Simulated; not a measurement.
# InH4 (quartet): trial inputs and their diagnosis

2 inputs are run for InH4 (quartet) as typed; the log has to tell whether the result can be used and what must change.

Method: the settings change from run to run; program: unnamed code, Gaussian basis.

23 further runs of the same task are left out: 2 for a known fault of the program, 1 that didn't finish, 20 set aside as unsound or not needed. Runs told in other sessions of the task aren't counted.

## Step 1: The geometry

The geometry is a PBE0/def2-TZVPD stationary point (not a proven minimum) of the parent state, kept for this charge and spin. No spin-orbit coupling is included. Elements past krypton take def2 core potentials.

5 atoms, charge 0, spin multiplicity 4.

Atoms are counted from 1 here; the program's logs count them from 0.

Bond lengths: In1–H2 1.786 Å, In1–H3 1.786 Å, In1–H4 1.786 Å, In1–H5 1.786 Å. Angles: H2–In1–H3 90.0°, H2–In1–H4 180.0°, H2–In1–H5 90.0°, H3–In1–H4 90.0°, H3–In1–H5 180.0°, H4–In1–H5 90.0°.

As a file:

```xyz
5

In    0.00000    0.00000    0.00000
H     1.26310    0.00000    1.26310
H    -1.26310    0.00000    1.26310
H    -1.26310    0.00000   -1.26310
H     1.26310    0.00000   -1.26310
```

## Step 2: Attempt 1

in.yaml reads:

```yaml
crystal:
  periodic: [false, false, false]
  atoms:
    - {symbol: In, position_ang: [0.000000, 0.000000, 0.000000]}
    - {symbol: H, position_ang: [1.263100, 0.000000, 1.263100]}
    - {symbol: H, position_ang: [-1.263100, 0.000000, 1.263100]}
    - {symbol: H, position_ang: [-1.263100, 0.000000, -1.263100]}
    - {symbol: H, position_ang: [1.263100, 0.000000, -1.263100]}
basis:
  gaussian: {orbitals: def2-SVPD}
magnetization: {spin_polarized: false, initial_magnetization: 3}
correlation: {active_space: {ras: {orbitals: [2, 3, 50], electrons: 4, max_holes: 2, max_particles: 2}, fixed_orbitals: true}}
```

Command:

```
$ dft run in.yaml --threads 1 --pin off --events-out ev --progress --plain --max-ram 2393MiB
```

Output:

```text
Functional definition: HF
  name "HF"
  cite "Fock, Z. Phys. 61, 126 (1930) doi:10.1007/BF01340294"
  parent pbe
  exchange = exact_x
  correlation = 0
742 factors; integrals over basis functions are off by at most 2.5e-4 eV
mean field evaluation 1: about -5201.8299 eV, gradient 1.1e1 eV
mean field evaluation 2: about -5201.8396 eV, gradient 1.1e1 eV
mean field evaluation 4: about -5203.3440 eV, gradient 2.0e0 eV
mean field evaluation 8: about -5203.4307 eV, gradient 9.2e-2 eV
mean field evaluation 16: about -5203.0185 eV, gradient 3.7e0 eV
mean field evaluation 32: about -5202.1640 eV, gradient 5.7e0 eV
mean field -5203.43079632 eV, -191.2225547529 hartree, gradient 2.4e-6 eV, S^2 3.750000; 4 other end points of the search recorded, 0 dependent functions left out
reference -5203.43079632 eV, -191.2225547529 hartree; 14, 11 occupied and 50, 53 virtual orbitals, 742 factors
Error: 4 electrons in 55 orbitals form no window around the highest filled level of the reference
```

It took 1.1 s on 1 thread of Arm Neoverse V2, shared host.

Diagnosis: The run stopped with an error. The electron count of the restricted space is wrong. Cure: count the correlated electrons again.

## Step 3: Attempt 2

in.yaml reads:

```yaml
crystal:
  periodic: [false, false, false]
  atoms:
    - {symbol: In, position_ang: [0.000000, 0.000000, 0.000000]}
    - {symbol: H, position_ang: [1.263100, 0.000000, 1.263100]}
    - {symbol: H, position_ang: [-1.263100, 0.000000, 1.263100]}
    - {symbol: H, position_ang: [-1.263100, 0.000000, -1.263100]}
    - {symbol: H, position_ang: [1.263100, 0.000000, -1.263100]}
basis:
  gaussian: {orbitals: def2-TZVP}
magnetization: {spin_polarized: false, initial_magnetization: 3}
correlation: {active_space: {ras: {orbitals: [2, 3, 60], electrons: 7, max_holes: 2, max_particles: 2}, fixed_orbitals: true}}
scf: {lower_state_search: light}
multiplicity: 3
output: {forces: true}
```

Launched as before.

Output:

```text
Error: YAML parse error: error: line 14 column 1: unknown field `multiplicity`, expected one of crystal, accuracy, basis, kpoints, hamiltonian, magnetization, projection, total_charge, correlation, batch, efield, external_charges, scf, relax, neb, saddle, md, ramp, phonons, dielectric, real_time, elastic, magnetic_configurations, gw, evaluate, workflow, output, checkpoint, execution
  --> <input>:14:1
   |
12 | correlation: {active_space: {ras: {orbitals: [2, 3, 60], electron…
13 | scf: {lower_state_search: light}
14 | multiplicity: 3
   | ^ unknown field `multiplicity`, expected one of crystal, accuracy, basis, kpoints, hamiltonian, magnetization, projection, total_charge, correlation, batch, efield, external_charges, scf, relax, neb, saddle, md, ramp, phonons, dielectric, real_time, elastic, magnetic_configurations, gw, evaluate, workflow, output, checkpoint, execution
15 | output: {forces: true}
   |
```

Run time: 0.03 s. Hardware: 1 thread of Arm Neoverse V2, shared host.

What is wrong: The run was refused. The input holds a key that the program doesn't read here. Cure: remove it or spell it as the reference does.

## Step 4: How the runs ended

```tsv
attempt	level	ended	cause	time
1	CISD/def2-SVPD	stopped by an error	the electron count of the restricted space is wrong	1.1 s
2	CISD/def2-TZVP	refused	the input holds a key that the program doesn't read here	0.03 s
```

1 stopped by an error, 1 refused.
